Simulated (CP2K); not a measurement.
# Ti3PO7 (P1) in CP2K: tuning ranks

Aim: find the choice of ranks that runs Ti3PO7 fastest, at PBE. This setting moves, with any that are tied to it; all else stays.

Program: CP2K 2026.2. These are calculated values, not measurements. Logs are shortened: lines on timing, memory, paths and dates and some standing lists are left out, and cuts for length are marked.

## (1) The cell of the first run

The typed cell holds 11 atoms: a = 5.259 Å, b = 5.259 Å, c = 5.259 Å, α = 101.11°, β = 101.11°, γ = 101.11°.

The cell comes from a database or a generator and needn't be the stable form of this composition.

The cell isn't the ideal one: atoms moved at random, drawn with an rms of 0.05 Å.

## (2) With ranks 32

File ti3po7_tune.inp:

```
&GLOBAL
  PROJECT ti3po7_tune
  RUN_TYPE ENERGY_FORCE
  PRINT_LEVEL LOW
&END GLOBAL
&FORCE_EVAL
  METHOD QS
  STRESS_TENSOR ANALYTICAL
  &DFT
    BASIS_SET_FILE_NAME BASIS_MOLOPT
    POTENTIAL_FILE_NAME GTH_POTENTIALS
    &MGRID
      CUTOFF 600
      REL_CUTOFF 60
      NGRIDS 4
    &END MGRID
    &QS
      METHOD GPW
      EPS_DEFAULT 1.0E-9
    &END QS
    &KPOINTS
      SCHEME MONKHORST-PACK 4 4 4
      GAMMA_CENTERED T
      SYMMETRY T
      SYMMETRY_BACKEND SPGLIB
    &END KPOINTS
    &SCF
      SCF_GUESS ATOMIC
      EPS_SCF 1.0E-6
      MAX_SCF 80
      ADDED_MOS 37
      CHOLESKY OFF
      EPS_EIGVAL 1.0E-7
      &DIAGONALIZATION ON
        ALGORITHM STANDARD
      &END DIAGONALIZATION
      &MIXING ON
        METHOD BROYDEN_MIXING
        ALPHA 0.4
        BETA 1.5
        NBUFFER 8
      &END MIXING
      &SMEAR ON
        METHOD FERMI_DIRAC
        ELECTRONIC_TEMPERATURE [K] 580.226
      &END SMEAR
    &END SCF
    &XC
      &XC_FUNCTIONAL PBE
      &END XC_FUNCTIONAL
    &END XC
    &PRINT
      &KPOINTS ON
      &END KPOINTS
      &MULLIKEN ON
      &END MULLIKEN
      &MO ON
        ENERGIES T
        OCCUPATION_NUMBERS T
        &EACH
          QS_SCF 0
        &END EACH
        ADD_LAST NUMERIC
      &END MO
    &END PRINT
  &END DFT
  &SUBSYS
    &CELL
      A 5.2592905048 0.0000000000 0.0000000000
      B -1.0135483802 5.1607030814 0.0000000000
      C -1.0135483802 -1.2319688986 5.0114976731
      PERIODIC XYZ
    &END CELL
    &COORD
      Ti  3.4596030412 1.8041714518 2.3018309962
      Ti  1.1623189104 3.7179459763 2.2705091358
      Ti  1.1094432979 1.3764907979 4.1928595052
      P   0.0355256145 0.0453037811 0.0225968430
      O   4.1562818567 0.6655107116 0.8358326164
      O   2.3435708567 2.8173457656 1.0759835849
      O   2.3301711936 0.4051872886 3.0295154929
      O   -0.1636718559 4.1841027687 0.8196304444
      O   2.4853575287 3.0200655604 3.9413023680
      O   -0.1413576914 2.3825059443 2.9647920004
      O   -0.1104656832 -0.1736180258 4.2881631565
    &END COORD
    &KIND Ti
      BASIS_SET DZVP-MOLOPT-SR-GTH-q12
      POTENTIAL GTH-PBE-q12
    &END KIND
    &KIND P
      BASIS_SET DZVP-MOLOPT-SR-GTH-q5
      POTENTIAL GTH-PBE-q5
    &END KIND
    &KIND O
      BASIS_SET DZVP-MOLOPT-SR-GTH-q6
      POTENTIAL GTH-PBE-q6
    &END KIND
    &PRINT
      &ATOMIC_COORDINATES ON
      &END ATOMIC_COORDINATES
      &CELL ON
      &END CELL
      &SYMMETRY ON
      &END SYMMETRY
    &END PRINT
  &END SUBSYS
  &PRINT
    &FORCES ON
    &END FORCES
    &STRESS_TENSOR ON
    &END STRESS_TENSOR
  &END PRINT
&END FORCE_EVAL
```

Potentials or basis: GTH_POTENTIALS Ti GTH-PBE-q12, P GTH-PBE-q5, O GTH-PBE-q6; DZVP-MOLOPT-SR-GTH basis.

Launch:

```console
$ OMP_NUM_THREADS=1 mpirun -n 32 cp2k.psmp -i ti3po7_tune.inp -o ti3po7_tune.out
```

It took 29 s on 32 MPI ranks of Arm Neoverse N1, host not shared.

It converged, with:

| Quantity | Value |
| --- | --- |
| Free energy | -7999.0465 eV |
| Pressure | -1.1 GPa |
| Band gap on the k mesh | none (metal or under the smearing width) |
| Mulliken charges | Ti +1.01, +1.02; P +0.88; O -0.47, -0.62, -0.65, -0.48, -0.60, -0.63 e |

## (3) With ranks 16

ti3po7_tune.inp is that of step 2.

Potentials or basis: GTH_POTENTIALS Ti GTH-PBE-q12, P GTH-PBE-q5, O GTH-PBE-q6; DZVP-MOLOPT-SR-GTH basis.

Launch:

```console
$ OMP_NUM_THREADS=1 mpirun -n 16 cp2k.psmp -i ti3po7_tune.inp -o ti3po7_tune.out
```

It took 30 s on 16 MPI ranks of Arm Neoverse N1, host not shared.

The run converged. Its results:

| Item | Value |
| --- | --- |
| Free energy | -7999.0465 eV |
| Pressure | -1.1 GPa |
| Band gap on the k mesh | none (metal or under the smearing width) |
| Mulliken charges | Ti +1.01, +1.02; P +0.88; O -0.47, -0.62, -0.65, -0.48, -0.60, -0.63 e |

## (4) With ranks 8

ti3po7_tune.inp is that of step 3.

Launch:

```console
$ OMP_NUM_THREADS=1 mpirun -n 8 cp2k.psmp -i ti3po7_tune.inp -o ti3po7_tune.out
```

Run time: 42 s. Hardware: 8 MPI ranks of Arm Neoverse N1, host not shared.

It converged, with:

```yaml
Free_energy: -7999.0465 eV
Pressure: -1.1 GPa
Band_gap_on_the_k_mesh: none (metal or under the smearing width)
Mulliken_charges: Ti +1.01, +1.02; P +0.88; O -0.47, -0.62, -0.65, -0.48, -0.60, -0.63 e
```

## (5) With ranks 4

ti3po7_tune.inp is that of step 4.

Launch:

```console
$ OMP_NUM_THREADS=1 mpirun -n 4 cp2k.psmp -i ti3po7_tune.inp -o ti3po7_tune.out
```

It took 62 s on 4 MPI ranks of Arm Neoverse N1, host not shared.

Results (log left out):

```
Free energy            : -7999.0465 eV
Pressure               : -1.1 GPa
Band gap on the k mesh : none (metal or under the smearing width)
Mulliken charges       : Ti +1.01, +1.02; P +0.88; O -0.47, -0.62, -0.65, -0.48, -0.60, -0.63 e
```

## (6) With ranks 2

ti3po7_tune.inp is that of step 5.

Potentials or basis: GTH_POTENTIALS Ti GTH-PBE-q12, P GTH-PBE-q5, O GTH-PBE-q6; DZVP-MOLOPT-SR-GTH basis.

Launch:

```console
$ OMP_NUM_THREADS=1 mpirun -n 2 cp2k.psmp -i ti3po7_tune.inp -o ti3po7_tune.out
```

It took 1.7 min on 2 MPI ranks of Arm Neoverse N1, host not shared.

Results (log left out):

| Item | Value |
| --- | --- |
| Free energy | -7999.0465 eV |
| Pressure | -1.1 GPa |
| Band gap on the k mesh | none (metal or under the smearing width) |
| Mulliken charges | Ti +1.01, +1.02; P +0.88; O -0.47, -0.62, -0.65, -0.48, -0.60, -0.63 e |

## (7) With ranks 1

ti3po7_tune.inp is that of step 6.

Potentials or basis: GTH_POTENTIALS Ti GTH-PBE-q12, P GTH-PBE-q5, O GTH-PBE-q6; DZVP-MOLOPT-SR-GTH basis.

Launch:

```console
$ OMP_NUM_THREADS=1 mpirun -n 1 cp2k.psmp -i ti3po7_tune.inp -o ti3po7_tune.out
```

ti3po7_tune.out:

```text

 CP2K| version string:                                       CP2K version 2026.2
 CP2K| Input file name                                           ti3po7_tune.inp

 GLOBAL| Force Environment number                                              1
 GLOBAL| Basis set file name                                        BASIS_MOLOPT
 GLOBAL| Potential file name                                      GTH_POTENTIALS
 GLOBAL| MM Potential file name                                     MM_POTENTIAL
 GLOBAL| Coordinate file name                                      __STD_INPUT__
 GLOBAL| Method name                                                        CP2K
 GLOBAL| Project name                                                ti3po7_tune
 GLOBAL| Run type                                                   ENERGY_FORCE
 GLOBAL| FFT library                                                       FFTW3
 GLOBAL| Diagonalization library                                       ScaLAPACK
 GLOBAL| Cholesky decomposition library                                ScaLAPACK
 GLOBAL| DGEMM library                                                      BLAS
 GLOBAL| Direct generalized diagonalization requested                          F
 GLOBAL| Matrix multiplication library                                 ScaLAPACK
 GLOBAL| Global print level                                                  LOW
 GLOBAL| Total number of message passing processes                             1
 GLOBAL| Number of threads for this process                                    1
 GLOBAL| CPU model name                                                  UNKNOWN

 CELL| Volume [angstrom^3]:                                           136.020249
 CELL| Vector a [angstrom]:       5.259     0.000     0.000   |a| =     5.259291
 CELL| Vector b [angstrom]:      -1.014     5.161     0.000   |b| =     5.259291
 CELL| Vector c [angstrom]:      -1.014    -1.232     5.011   |c| =     5.259291
 CELL| Angle (b,c), alpha [degree]:                                   101.111318
 CELL| Angle (a,c), beta  [degree]:                                   101.111318
 CELL| Angle (a,b), gamma [degree]:                                   101.111318
 CELL| Numerically orthorhombic:                                              NO
 CELL| Periodicity                                                           XYZ

 CELL_REF| Volume [angstrom^3]:                                       136.020249
 CELL_REF| Vector a [angstrom     5.259     0.000     0.000   |a| =     5.259291
 CELL_REF| Vector b [angstrom    -1.014     5.161     0.000   |b| =     5.259291
 CELL_REF| Vector c [angstrom    -1.014    -1.232     5.011   |c| =     5.259291
 CELL_REF| Angle (b,c), alpha [degree]:                               101.111318
 CELL_REF| Angle (a,c), beta  [degree]:                               101.111318
 CELL_REF| Angle (a,b), gamma [degree]:                               101.111318
 CELL_REF| Numerically orthorhombic:                                          NO
 CELL_REF| Periodicity                                                       XYZ
[... 9 lines left out ...]
 TOTAL NUMBERS AND MAXIMUM NUMBERS

  Total number of            - Atomic kinds:                                   3
                             - Atoms:                                         11
                             - Shell sets:                                    11
[... 149 lines left out ...]
  Total charge density on r-space grids:        0.0000000732
  Total charge density g-space grids:           0.0000000732

  Overlap energy of the core charge distribution:               0.00000016186934
  Self energy of the core charge distribution:               -627.78154650383340
  Core Hamiltonian energy:                                    168.78928844101702
  Hartree energy:                                             213.64611356631258
  Exchange-correlation energy:                                -48.61026534784493
  Electronic entropic energy:                                  -0.00315347788616
  Fermi energy:                                                 0.29746347507325

  Total energy:                                              -293.95956316150699
  Total energy (extrapolated to T->0):                       -293.95798642256392

 MO| EIGENVALUES AND OCCUPATION NUMBERS FOR K POINT 1
 MO|
 MO|  Index      Eigenvalue [a.u.]        Eigenvalue [eV]             Occupation
 MO|      1              -1.905806             -51.859611               2.000000
 MO|      2              -1.903970             -51.809662               2.000000
 MO|      3              -1.901133             -51.732458               2.000000
 MO|      4              -0.985530             -26.817648               2.000000
 MO|      5              -0.983565             -26.764167               2.000000
 MO|      6              -0.980997             -26.694274               2.000000
[... 1176 lines left out ...]
 MO|     78               0.946272              25.749376               0.000000
 MO|     79               0.986425              26.841990               0.000000
 MO| Sum:                                                              82.357384
 MO| E(Fermi):            0.297463 a.u.          8.094393 eV

 [... the levels of further k-points ...]

 !-----------------------------------------------------------------------------!
                     Mulliken Population Analysis

 #  Atom  Element  Kind  Atomic population                           Net charge
       1     Ti       1         10.987729                              1.012271
       2     Ti       1         10.993364                              1.006636
       3     Ti       1         10.977264                              1.022736
       4     P        2          4.120862                              0.879138
       5     O        3          6.471250                             -0.471250
       6     O        3          6.624098                             -0.624098
       7     O        3          6.647117                             -0.647117
       8     O        3          6.475608                             -0.475608
       9     O        3          6.602571                             -0.602571
      10     O        3          6.634331                             -0.634331
      11     O        3          6.465807                             -0.465807
 # Total charge                             83.000000                  0.000000

 !-----------------------------------------------------------------------------!

 ENERGY| Total FORCE_EVAL ( QS ) energy [hartree]           -293.959564071922273

 FORCES| Atomic forces [hartree/bohr]
 FORCES|   Atom     x               y               z               |f|
 FORCES|      1 -1.92396146E-02  6.01254204E-03  5.99480640E-03   2.10297679E-02
 FORCES|      2 -8.15946968E-03 -6.80604437E-03  2.17590349E-02   2.42147637E-02
 FORCES|      3  2.86294511E-03  1.49375139E-02 -2.39778114E-02   2.83947392E-02
 FORCES|      4 -1.11637164E-02 -2.50381590E-02 -8.19633583E-03   2.86132468E-02
 FORCES|      5 -3.72043611E-03  5.22242474E-03  3.81046150E-03   7.45888610E-03
 FORCES|      6  3.21436182E-03  1.48283704E-03 -5.75849535E-03   6.75952634E-03
 FORCES|      7  2.03039355E-03 -9.27557500E-03 -1.75111422E-03   9.65531929E-03
 FORCES|      8  1.01079363E-02 -4.13620365E-04  7.67927238E-03   1.27008930E-02
 FORCES|      9  7.13893317E-03  1.34569729E-02 -7.32272543E-03   1.69019760E-02
 FORCES|     10  1.94414221E-02  1.83736570E-03  7.54480313E-03   2.09348719E-02
 FORCES|     11 -5.71176065E-03  4.40818104E-05 -3.05798868E-03   6.47900052E-03
 FORCES| Sum    -3.19900544E-03  1.46033937E-03 -3.27609266E-03
 FORCES| Total atomic force                                       4.80614294E-03

 STRESS| Analytical stress tensor [bar]
 STRESS|                        x                   y                   z
 STRESS|      x       -1.04437396730E+04  -4.80414775831E+03  -5.77248524518E+03
 STRESS|      y       -4.80414775831E+03  -2.26308408828E+04   6.22261230589E+02
 STRESS|      z       -5.77248524518E+03   6.22261230589E+02  -9.91617326534E+02
 STRESS| 1/3 Trace                                            -1.13553992941E+04
 STRESS| Determinant                                           5.81169360846E+11

 STRESS| Eigenvectors and eigenvalues of the analytical stress tensor [bar]
 STRESS|                        1                   2                   3
 STRESS| Eigenvalues  -2.43765171232E+04  -1.17233460289E+04   2.03366526974E+03
 STRESS|      x           0.347852158163      0.821396271273     -0.452003364589
 STRESS|      y           0.935564742201     -0.335464514220      0.110372880956
 STRESS|      z           0.060971216260      0.461271856109      0.885161446037
```

It took 3 min on 1 thread of Arm Neoverse N1, host not shared; peak memory 0.78 GiB.

Results:

* Free energy: -7999.0465 eV
* Pressure: -1.1 GPa
* Band gap on the k mesh: none (metal or under the smearing width)
* Mulliken charges: Ti +1.01, +1.02; P +0.88; O -0.47, -0.62, -0.65, -0.48, -0.60, -0.63 e

## (8) Summary

```csv
ranks,energy less the last converged row (meV/atom),SCF cycles,wall time (s)
32,0.00,26,29
16,0.00,26,30
8,0.00,26,42
4,0.00,26,62
2,0.00,26,100
1,0.00,26,180
```

Fastest here: 32 (29 s), level within noise with 16; slowest of those that converged: 1 (180 s). These are single runs, one after another on one machine, so differences under about a fifth mean little.

Caveats: the magnetic or orbital state may not be the lowest; the basis of atomic orbitals isn't converged, which shifts pressures, moduli and gaps; an odd number of electrons without spin polarisation forces a metal; a magnetic or distorted state may lie lower; semilocal functionals often make such compounds metallic where correlation or magnetic order opens a gap, which also shifts bond lengths.
